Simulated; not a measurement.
# H₅N₂O₂Ta: one molecule under many settings

How do the results and run time of H₅N₂O₂Ta respond when the settings are drawn wide?

Computed with an electronic-structure code, Gaussian basis. Level: the settings change from run to run.

1 further run of the same task is left out (for a known fault of the program).

### Step 1. The geometry

An earlier PBE0-D4 in a triple-zeta def2 set relaxation fixed the geometry. Ta takes a core potential in def2 sets; no spin-orbit term is included.

SMILES `[NH2][Ta]([NH2])(=[O])[OH]`, 10 atoms, charge 0, spin multiplicity 1.

Atoms are counted from 1 here; the program's logs count them from 0.

Bond lengths: N1–Ta2 1.988 Å, N1–H6 1.009 Å, N1–H7 1.009 Å, Ta2–N3 1.988 Å, Ta2–O4 1.721 Å, Ta2–O5 1.920 Å, N3–H8 1.009 Å, N3–H9 1.009 Å, O5–H10 0.956 Å. Angles: Ta2–N1–H6 124.0°, Ta2–N1–H7 125.9°, H6–N1–H7 110.0°, N1–Ta2–N3 112.4°, N1–Ta2–O4 106.5°, N1–Ta2–O5 109.1°, N3–Ta2–O4 106.5°, N3–Ta2–O5 109.1°, O4–Ta2–O5 113.3°, Ta2–N3–H8 124.0°, Ta2–N3–H9 125.9°, H8–N3–H9 110.0°, Ta2–O5–H10 130.9°.

Geometry (Å):

```mol
H5N2O2Ta
  3D, bonds by distance, orders not assigned

 10  9  0  0  0  0  0  0  0  0999 V2000
   -1.6526    0.7100   -0.0020 N   0  0
    0.0066   -0.3622   -0.2241 Ta  0  0
    1.2755   -0.1133    1.2859 N   0  0
   -0.4720   -2.0148   -0.1923 O   0  0
    0.8703    0.1486   -1.8613 O   0  0
   -2.5647    0.3104    0.1575 H   0  0
   -1.7100    1.7175    0.0079 H   0  0
    1.5101   -0.8354    1.9497 H   0  0
    1.7466    0.7456    1.5284 H   0  0
    1.0735   -0.3576   -2.6468 H   0  0
  1  2  8  0
  2  3  8  0
  2  4  8  0
  2  5  8  0
  1  6  8  0
  1  7  8  0
  3  8  8  0
  3  9  8  0
  5 10  8  0
M  END
```

### Step 2. r2SCAN50/def2-TZVP

Set apart from the defaults: atoms shaken by 0.15 Å, high accuracy, the search for lower states set to full.

Input file in.yaml:

```yaml
crystal:
  periodic: [false, false, false]
  atoms:
    - {symbol: N, position_ang: [-1.634785, 0.936565, -0.011424]}
    - {symbol: Ta, position_ang: [0.347991, -0.532523, -0.332930]}
    - {symbol: N, position_ang: [1.484389, -0.042115, 1.248027]}
    - {symbol: O, position_ang: [-0.385252, -2.138679, -0.268428]}
    - {symbol: O, position_ang: [0.842195, -0.207184, -2.029015]}
    - {symbol: H, position_ang: [-2.933836, 0.580890, -0.041706]}
    - {symbol: H, position_ang: [-1.826594, 1.722372, 0.069915]}
    - {symbol: H, position_ang: [1.405860, -0.785925, 1.992488]}
    - {symbol: H, position_ang: [1.513821, 0.739454, 1.707265]}
    - {symbol: H, position_ang: [1.294246, -0.463806, -2.856161]}
basis:
  gaussian: {orbitals: def2-TZVP}
hamiltonian: {xc: {name: r2SCAN50}}
accuracy: high
scf: {lower_state_search: full}
output: {forces: true}
```

Launch:

```sh
$ dft run in.yaml --threads 4 --pin off --events-out ev --progress --plain --max-ram 10444MiB
```

The program printed:

```text
Functional definition: r2SCAN50
  name "r2SCAN50"
  cite "Bursch, Neugebauer, Ehlert & Grimme, J. Chem. Phys. 156, 134105 (2022) doi:10.1063/5.0086040"
  cite "Furness, Kaplan, Ning, Perdew & Sun, J. Phys. Chem. Lett. 11, 8208 (2020) doi:10.1021/acs.jpclett.0c02405"
  cite "Furness, Kaplan, Ning, Perdew & Sun, J. Phys. Chem. Lett. 11, 9248 (2020) doi:10.1021/acs.jpclett.0c03077"
  parent r2scan
  parameter a = 0.5
  parameter k0 = 0.174
  parameter k1 = 0.065
  parameter a1 = 4.9479
  exchange = (1 - a)*r2scan_x(k0 = k0, k1 = k1, a1 = a1) + a*exact_x
  correlation = r2scan_c
3506 factors; integrals over basis functions are off by at most 8.5e-7 eV
mean field evaluation 1: about -8681.1159 eV, gradient 1.1e2 eV
mean field evaluation 2: about -8681.1863 eV, gradient 1.1e2 eV
mean field evaluation 4: about -8697.7898 eV, gradient 4.5e1 eV
mean field evaluation 8: about -8702.0146 eV, gradient 1.8e0 eV
mean field evaluation 16: about -8702.0480 eV, gradient 1.9e-3 eV
mean field evaluation 32: about -8702.0480 eV, gradient 2.5e-8 eV
mean field evaluation 64: about -8701.9122 eV, gradient 3.1e0 eV
mean field evaluation 96: about -8701.9364 eV, gradient 5.3e-1 eV
mean field -8702.04801078 eV, -319.7943659363 hartree, gradient 2.5e-8 eV, S^2 0.000000; 2 other end points of the search recorded, 0 dependent functions left out
the calculation of the forces begins
reference -8702.04801149 eV, -319.7943659622 hartree; 24, 24 occupied and 170, 170 virtual orbitals, 3506 factors
Total energy: -8702.04801149 eV, -319.7943659622 hartree
Atom 0 at    -1.634785     0.936565    -0.011424 Å, force     0.477437   -20.257278    -2.159255 eV/Å
Atom 1 at     0.347991    -0.532523    -0.332930 Å, force    -7.608447     0.042324     3.304913 eV/Å
Atom 2 at     1.484389    -0.042115     1.248027 Å, force    -0.964090    -7.593013    -1.920200 eV/Å
Atom 3 at    -0.385252    -2.138679    -0.268428 Å, force     2.269312     2.978383     0.229779 eV/Å
Atom 4 at     0.842195    -0.207184    -2.029015 Å, force     2.507130    -0.072930    -3.652540 eV/Å
Atom 5 at    -2.933836     0.580890    -0.041706 Å, force     5.963713     0.599937     0.001249 eV/Å
Atom 6 at    -1.826594     1.722372     0.069915 Å, force    -2.576211    16.981438     1.606170 eV/Å
Atom 7 at     1.405860    -0.785925     1.992488 Å, force     0.370934     1.192381    -1.401010 eV/Å
Atom 8 at     1.513821     0.739454     1.707265 Å, force     0.506883     5.623412     2.662497 eV/Å
Atom 9 at     1.294246    -0.463806    -2.856161 Å, force    -0.946661     0.505347     1.328397 eV/Å
Dipole moment:     0.792329     0.321179    -0.159566 e Å
```

Wall time 57 s (4 threads of Arm Neoverse N1, shared host); peak memory 1.1 GiB.

Largest force 20.378 eV/Å, dipole 4.18 D.

### Step 3. SPW92/def2-SVP

Input file in.yaml:

```yaml
crystal:
  periodic: [false, false, false]
  atoms:
    - {symbol: N, position_ang: [-1.652592, 0.710014, -0.002039]}
    - {symbol: Ta, position_ang: [0.006643, -0.362187, -0.224121]}
    - {symbol: N, position_ang: [1.275460, -0.113300, 1.285898]}
    - {symbol: O, position_ang: [-0.472003, -2.014779, -0.192341]}
    - {symbol: O, position_ang: [0.870333, 0.148596, -1.861254]}
    - {symbol: H, position_ang: [-2.564740, 0.310417, 0.157460]}
    - {symbol: H, position_ang: [-1.710023, 1.717528, 0.007930]}
    - {symbol: H, position_ang: [1.510086, -0.835370, 1.949748]}
    - {symbol: H, position_ang: [1.746586, 0.745592, 1.528435]}
    - {symbol: H, position_ang: [1.073450, -0.357611, -2.646817]}
basis:
  gaussian: {orbitals: def2-SVP}
hamiltonian: {xc: {name: SPW92}}
output: {forces: true}
```

The command is unchanged.

The program printed:

```text
Functional definition: SPW92
  name "SPW92"
  cite "Dirac, Proc. Camb. Phil. Soc. 26, 376 (1930) doi:10.1017/S0305004100016108"
  cite "Slater, Phys. Rev. 81, 385 (1951) doi:10.1103/PhysRev.81.385"
  cite "Perdew & Wang, Phys. Rev. B 45, 13244 (1992) doi:10.1103/PhysRevB.45.13244"
  exchange = slater_x
  correlation = pw_c
1224 factors; their error is unknown
mean field evaluation 1: about -8622.6980 eV, gradient 1.2e2 eV
mean field evaluation 2: about -8413.8086 eV, gradient 3.1e2 eV
mean field evaluation 4: about -8647.7391 eV, gradient 3.9e1 eV
mean field evaluation 8: about -8650.4681 eV, gradient 1.9e0 eV
mean field evaluation 16: about -8650.4211 eV, gradient 7.2e-3 eV
mean field -8650.42108889 eV, -317.8971115508 hartree, gradient 2.5e-5 eV, S^2 0.000000; 0 other end points of the search recorded, 0 dependent functions left out
the calculation of the forces begins
reference -8650.42115096 eV, -317.8971138316 hartree; 24, 24 occupied and 89, 89 virtual orbitals, 1224 factors
Total energy: -8650.42115096 eV, -317.8971138316 hartree
Atom 0 at    -1.652592     0.710014    -0.002039 Å, force     0.854892    -0.595787    -0.131030 eV/Å
Atom 1 at     0.006643    -0.362187    -0.224121 Å, force     0.234752     0.776266    -0.037612 eV/Å
Atom 2 at     1.275460    -0.113300     1.285898 Å, force    -0.661416    -0.169439    -0.798090 eV/Å
Atom 3 at    -0.472003    -2.014779    -0.192341 Å, force    -0.172298    -0.536805     0.048530 eV/Å
Atom 4 at     0.870333     0.148596    -1.861254 Å, force    -0.261821     0.361543     0.826581 eV/Å
Atom 5 at    -2.564740     0.310417     0.157460 Å, force    -0.745114    -0.326177     0.138339 eV/Å
Atom 6 at    -1.710023     1.717528     0.007930 Å, force    -0.020430     0.804331     0.001987 eV/Å
Atom 7 at     1.510086    -0.835370     1.949748 Å, force     0.186222    -0.588036     0.547966 eV/Å
Atom 8 at     1.746586     0.745592     1.528435 Å, force     0.365759     0.695777     0.171936 eV/Å
Atom 9 at     1.073450    -0.357611    -2.646817 Å, force     0.219455    -0.421673    -0.768607 eV/Å
Dipole moment:     0.115748     0.549162     0.087840 e Å
```

Run time: 1.4 s. Hardware: 4 threads of Arm Neoverse N1, shared host.

Largest force 1.050 eV/Å, dipole 2.73 D.

### Step 4. B3LYP5/def2-SVP

Set apart from the defaults: multiplicity 3, coordinates scaled by 1.05, high accuracy.

Input file in.yaml:

```yaml
crystal:
  periodic: [false, false, false]
  atoms:
    - {symbol: N, position_ang: [-1.735222, 0.745515, -0.002141]}
    - {symbol: Ta, position_ang: [0.006975, -0.380297, -0.235328]}
    - {symbol: N, position_ang: [1.339233, -0.118965, 1.350193]}
    - {symbol: O, position_ang: [-0.495603, -2.115518, -0.201958]}
    - {symbol: O, position_ang: [0.913849, 0.156026, -1.954317]}
    - {symbol: H, position_ang: [-2.692976, 0.325938, 0.165333]}
    - {symbol: H, position_ang: [-1.795524, 1.803405, 0.008326]}
    - {symbol: H, position_ang: [1.585590, -0.877138, 2.047236]}
    - {symbol: H, position_ang: [1.833916, 0.782872, 1.604857]}
    - {symbol: H, position_ang: [1.127122, -0.375492, -2.779158]}
basis:
  gaussian: {orbitals: def2-SVP}
magnetization: {spin_polarized: true, initial_magnetization: 2}
hamiltonian: {xc: {name: B3LYP5}}
accuracy: high
output: {forces: true}
```

Same command.

The program printed:

```text
Functional definition: B3LYP5
  name "B3LYP5"
  cite "Stephens, Devlin, Chabalowski & Frisch, J. Phys. Chem. 98, 11623 (1994) doi:10.1021/j100096a001"
  cite "Becke, Phys. Rev. A 38, 3098 (1988) doi:10.1103/PhysRevA.38.3098"
  cite "Lee, Yang & Parr, Phys. Rev. B 37, 785 (1988) doi:10.1103/PhysRevB.37.785"
  cite "Vosko, Wilk & Nusair, Can. J. Phys. 58, 1200 (1980) doi:10.1139/p80-159"
  parameter a0 = 0.2
  parameter ax = 0.72
  parameter ac = 0.81
  exchange = (1 - a0 - ax)*slater_x + ax*b88_x + a0*exact_x
  correlation = (1 - ac)*vwn5_c + ac*lyp_c
2640 factors; integrals over basis functions are off by at most 2.4e-8 eV
mean field evaluation 1: about -8678.6318 eV, gradient 7.0e1 eV
mean field evaluation 2: about -8506.3825 eV, gradient 1.8e2 eV
mean field evaluation 4: about -8696.6747 eV, gradient 1.5e1 eV
mean field evaluation 8: about -8697.5075 eV, gradient 6.1e-1 eV
mean field evaluation 16: about -8697.7026 eV, gradient 5.1e-2 eV
mean field evaluation 32: about -8697.7029 eV, gradient 3.0e-4 eV
mean field evaluation 64: about -8697.7139 eV, gradient 1.4e-1 eV
mean field evaluation 96: about -8697.5543 eV, gradient 1.6e0 eV
mean field -8697.72180764 eV, -319.6353809032 hartree, gradient 9.9e-8 eV, S^2 2.015190; 8 other end points of the search recorded, 0 dependent functions left out
the calculation of the forces begins
reference -8697.72185539 eV, -319.6353826578 hartree; 25, 23 occupied and 88, 90 virtual orbitals, 2640 factors
Total energy: -8697.72185539 eV, -319.6353826578 hartree
Atom 0 at    -1.735222     0.745515    -0.002141 Å, force    -2.778705     1.526581     0.725534 eV/Å
Atom 1 at     0.006975    -0.380297    -0.235328 Å, force     2.026026    -3.399776    -1.776117 eV/Å
Atom 2 at     1.339233    -0.118965     1.350193 Å, force     0.817239     0.750088     1.259540 eV/Å
Atom 3 at    -0.495603    -2.115518    -0.201958 Å, force    -0.146966     1.940448     0.275704 eV/Å
Atom 4 at     0.913849     0.156026    -1.954317 Å, force    -0.036012    -0.606765    -0.742429 eV/Å
Atom 5 at    -2.692976     0.325938     0.165333 Å, force     1.187894     0.733491    -0.243914 eV/Å
Atom 6 at    -1.795524     1.803405     0.008326 Å, force    -0.064964    -1.428646    -0.162660 eV/Å
Atom 7 at     1.585590    -0.877138     2.047236 Å, force    -0.109583     0.962274    -0.916327 eV/Å
Atom 8 at     1.833916     0.782872     1.604857 Å, force    -0.529833    -1.327808    -0.013353 eV/Å
Atom 9 at     1.127122    -0.375492    -2.779158 Å, force    -0.365095     0.850113     1.594022 eV/Å
Dipole moment:    -0.011952     0.899226     0.330107 e Å
```

It took 56 s on 4 threads of Arm Neoverse N1, shared host; peak memory 0.77 GiB.

Largest force 4.338 eV/Å, dipole 4.60 D, ⟨S²⟩ 2.015.

### Step 5. B3LYP5/ANO-RCC-VTZP

Set apart from the defaults: multiplicity 3, atoms shaken by 0.15 Å, finite nuclei, a point charge of 1.00 e beside it, the search for lower states set to off.

Input file in.yaml:

```yaml
crystal:
  periodic: [false, false, false]
  atoms:
    - {symbol: N, position_ang: [-1.726285, 0.831725, 0.209563]}
    - {symbol: Ta, position_ang: [0.079565, -0.369399, -0.396990]}
    - {symbol: N, position_ang: [1.348659, -0.222243, 1.382512]}
    - {symbol: O, position_ang: [-0.724717, -1.740815, -0.185757]}
    - {symbol: O, position_ang: [0.646731, 0.185603, -1.801489]}
    - {symbol: H, position_ang: [-2.554387, 0.158838, -0.034796]}
    - {symbol: H, position_ang: [-1.752345, 1.675905, -0.124616]}
    - {symbol: H, position_ang: [1.718031, -0.676960, 1.895089]}
    - {symbol: H, position_ang: [1.676161, 0.714354, 1.406735]}
    - {symbol: H, position_ang: [1.054971, -0.313720, -2.580189]}
basis:
  gaussian: {orbitals: ANO-RCC-VTZP, nuclear_model: gaussian, point_charges: [{charge: 1.00, position_ang: [5.669, 0.578, -0.280]}]}
magnetization: {spin_polarized: true, initial_magnetization: 2}
hamiltonian: {xc: {name: B3LYP5}}
scf: {lower_state_search: off}
output: {forces: true}
```

Launched as before.

The program printed:

```text
Functional definition: B3LYP5
  name "B3LYP5"
  cite "Stephens, Devlin, Chabalowski & Frisch, J. Phys. Chem. 98, 11623 (1994) doi:10.1021/j100096a001"
  cite "Becke, Phys. Rev. A 38, 3098 (1988) doi:10.1103/PhysRevA.38.3098"
  cite "Lee, Yang & Parr, Phys. Rev. B 37, 785 (1988) doi:10.1103/PhysRevB.37.785"
  cite "Vosko, Wilk & Nusair, Can. J. Phys. 58, 1200 (1980) doi:10.1139/p80-159"
  parameter a0 = 0.2
  parameter ax = 0.72
  parameter ac = 0.81
  exchange = (1 - a0 - ax)*slater_x + ax*b88_x + a0*exact_x
  correlation = (1 - ac)*vwn5_c + ac*lyp_c
these checks for a lower state are left out or cut short: stability, starts, cluster_reference, orbital_swaps, neighbouring_geometries, increment
2400 factors; their error is unknown
mean field evaluation 1: about -431760.3819 eV, gradient 9.2e1 eV
mean field evaluation 2: about -431616.4918 eV, gradient 2.1e2 eV
mean field evaluation 4: about -431785.6084 eV, gradient 2.2e1 eV
mean field evaluation 8: about -431787.0125 eV, gradient 2.6e0 eV
mean field evaluation 16: about -431787.5995 eV, gradient 3.9e-1 eV
mean field evaluation 32: about -431787.5996 eV, gradient 2.1e-4 eV
mean field -431787.59962437 eV, -15867.9016100486 hartree, gradient 8.8e-6 eV, S^2 2.012941; 0 other end points of the search recorded, 0 dependent functions left out
the calculation of the forces begins
reference -431787.59991909 eV, -15867.9016208795 hartree; 55, 53 occupied and 239, 241 virtual orbitals, 2400 factors
Total energy: -431787.59991909 eV, -15867.9016208795 hartree
Relativity: scalar
Atom 0 at    -1.726285     0.831725     0.209563 Å, force     0.051272    -8.234838     1.299669 eV/Å
Atom 1 at     0.079565    -0.369399    -0.396990 Å, force    -1.841899     2.539252    17.351275 eV/Å
Atom 2 at     1.348659    -0.222243     1.382512 Å, force   -11.870812    13.594167   -16.037791 eV/Å
Atom 3 at    -0.724717    -1.740815    -0.185757 Å, force    -4.217366    -8.504400    -0.672327 eV/Å
Atom 4 at     0.646731     0.185603    -1.801489 Å, force     6.830293     3.793990   -17.065532 eV/Å
Atom 5 at    -2.554387     0.158838    -0.034796 Å, force     1.613791     2.244087     0.918186 eV/Å
Atom 6 at    -1.752345     1.675905    -0.124616 Å, force    -1.117373     6.199259    -2.109848 eV/Å
Atom 7 at     1.718031    -0.676960     1.895089 Å, force    10.622727   -13.755105    15.186281 eV/Å
Atom 8 at     1.676161     0.714354     1.406735 Å, force     0.741082     1.092467     0.423005 eV/Å
Atom 9 at     1.054971    -0.313720    -2.580189 Å, force    -0.684051     1.080308     0.704627 eV/Å
Dipole moment:    -0.623181     0.609204    -0.173830 e Å
Checks for a lower state left out: stability, starts, cluster_reference, orbital_swaps, neighbouring_geometries, increment
```

It took 64 s on 4 threads of Arm Neoverse N1, shared host; peak memory 2.2 GiB.

Largest force 24.144 eV/Å, dipole 4.27 D, ⟨S²⟩ 2.013.

### Step 6. wB97X/def2-TZVPP

Set apart from the defaults: charge -1, multiplicity 2, a grid of angular degree 47.

Input file in.yaml:

```yaml
crystal:
  periodic: [false, false, false]
  atoms:
    - {symbol: N, position_ang: [-1.652592, 0.710014, -0.002039]}
    - {symbol: Ta, position_ang: [0.006643, -0.362187, -0.224121]}
    - {symbol: N, position_ang: [1.275460, -0.113300, 1.285898]}
    - {symbol: O, position_ang: [-0.472003, -2.014779, -0.192341]}
    - {symbol: O, position_ang: [0.870333, 0.148596, -1.861254]}
    - {symbol: H, position_ang: [-2.564740, 0.310417, 0.157460]}
    - {symbol: H, position_ang: [-1.710023, 1.717528, 0.007930]}
    - {symbol: H, position_ang: [1.510086, -0.835370, 1.949748]}
    - {symbol: H, position_ang: [1.746586, 0.745592, 1.528435]}
    - {symbol: H, position_ang: [1.073450, -0.357611, -2.646817]}
basis:
  gaussian: {orbitals: def2-TZVPP, final_grid: {core_spheres: 20, valence_spheres: 16, degree: 47}}
total_charge: -1
magnetization: {spin_polarized: true, initial_magnetization: 1}
hamiltonian: {xc: {name: wB97X}}
output: {forces: true}
```

The command is unchanged.

The program printed:

```text
Functional definition: wB97X
  name "wB97X"
  cite "Chai & Head-Gordon, J. Chem. Phys. 128, 084106 (2008) doi:10.1063/1.2834918"
  cite "Becke, J. Chem. Phys. 107, 8554 (1997) doi:10.1063/1.475007"
  parameter omega = 0.3/bohr
  parameter cx = 0.157706
  parameter cx1 = 0.726479
  parameter cx2 = 1.04760
  parameter cx3 = -5.70635
  parameter cx4 = 13.2794
  parameter css1 = -4.33879
  parameter css2 = 18.2308
  parameter css3 = -31.7430
  parameter css4 = 17.2901
  parameter cos1 = 2.37031
  parameter cos2 = -11.3995
  parameter cos3 = 6.58405
  parameter cos4 = -3.78132
  # The coefficients of nought are those of the uniform gas.
  exchange = spin_sum(e_x_unif_sr(omega)*poly(b97_u_x, 1 - cx, cx1, cx2, cx3, cx4)) + cx*exact_x_sr(omega)
      + exact_x_lr(omega)
  correlation = spin_sum(e_c_pw_same_spin*poly(b97_u_same, 1, css1, css2, css3, css4))
      + integral(e_c_pw_opposite_spin*poly(b97_u_opposite, 1, cos1, cos2, cos3, cos4))
1266 factors; their error is unknown
299 factors; integrals over basis functions are off by at most 6.3e-6 eV
mean field evaluation 1: about -8701.0412 eV, gradient 5.7e1 eV
mean field evaluation 2: about -8678.4031 eV, gradient 1.0e2 eV
mean field evaluation 4: about -8713.1802 eV, gradient 5.3e0 eV
mean field evaluation 8: about -8713.3194 eV, gradient 2.6e-1 eV
mean field evaluation 16: about -8713.3143 eV, gradient 1.7e-2 eV
mean field evaluation 32: about -8713.3144 eV, gradient 5.1e-5 eV
mean field -8713.31439118 eV, -320.2083977791 hartree, gradient 2.8e-5 eV, S^2 0.750867; 6 other end points of the search recorded, 0 dependent functions left out
the calculation of the forces begins
reference -8713.31439525 eV, -320.2083979287 hartree; 25, 24 occupied and 225, 226 virtual orbitals, 1266 factors
Total energy: -8713.31439525 eV, -320.2083979287 hartree
Atom 0 at    -1.652592     0.710014    -0.002039 Å, force    -0.536446    -0.078276    -0.131651 eV/Å
Atom 1 at     0.006643    -0.362187    -0.224121 Å, force     0.394227     1.601889     0.127762 eV/Å
Atom 2 at     1.275460    -0.113300     1.285898 Å, force     0.362999    -0.331143     0.263941 eV/Å
Atom 3 at    -0.472003    -2.014779    -0.192341 Å, force    -0.320130    -0.823038     0.201854 eV/Å
Atom 4 at     0.870333     0.148596    -1.861254 Å, force     0.219140     0.125641    -0.418006 eV/Å
Atom 5 at    -2.564740     0.310417     0.157460 Å, force    -0.256903    -0.162881     0.000785 eV/Å
Atom 6 at    -1.710023     1.717528     0.007930 Å, force     0.251729    -0.021740     0.015816 eV/Å
Atom 7 at     1.510086    -0.835370     1.949748 Å, force     0.074377    -0.256058     0.146566 eV/Å
Atom 8 at     1.746586     0.745592     1.528435 Å, force    -0.164446     0.095179    -0.167229 eV/Å
Atom 9 at     1.073450    -0.357611    -2.646817 Å, force    -0.024548    -0.149572    -0.039838 eV/Å
Dipole moment:    -0.004101    -0.088446    -0.047263 e Å
```

It took 64 s on 4 threads of Arm Neoverse N1, shared host; peak memory 1.3 GiB.

Largest force 1.655 eV/Å, ⟨S²⟩ 0.751.

(Continued in part 2 of 2.)
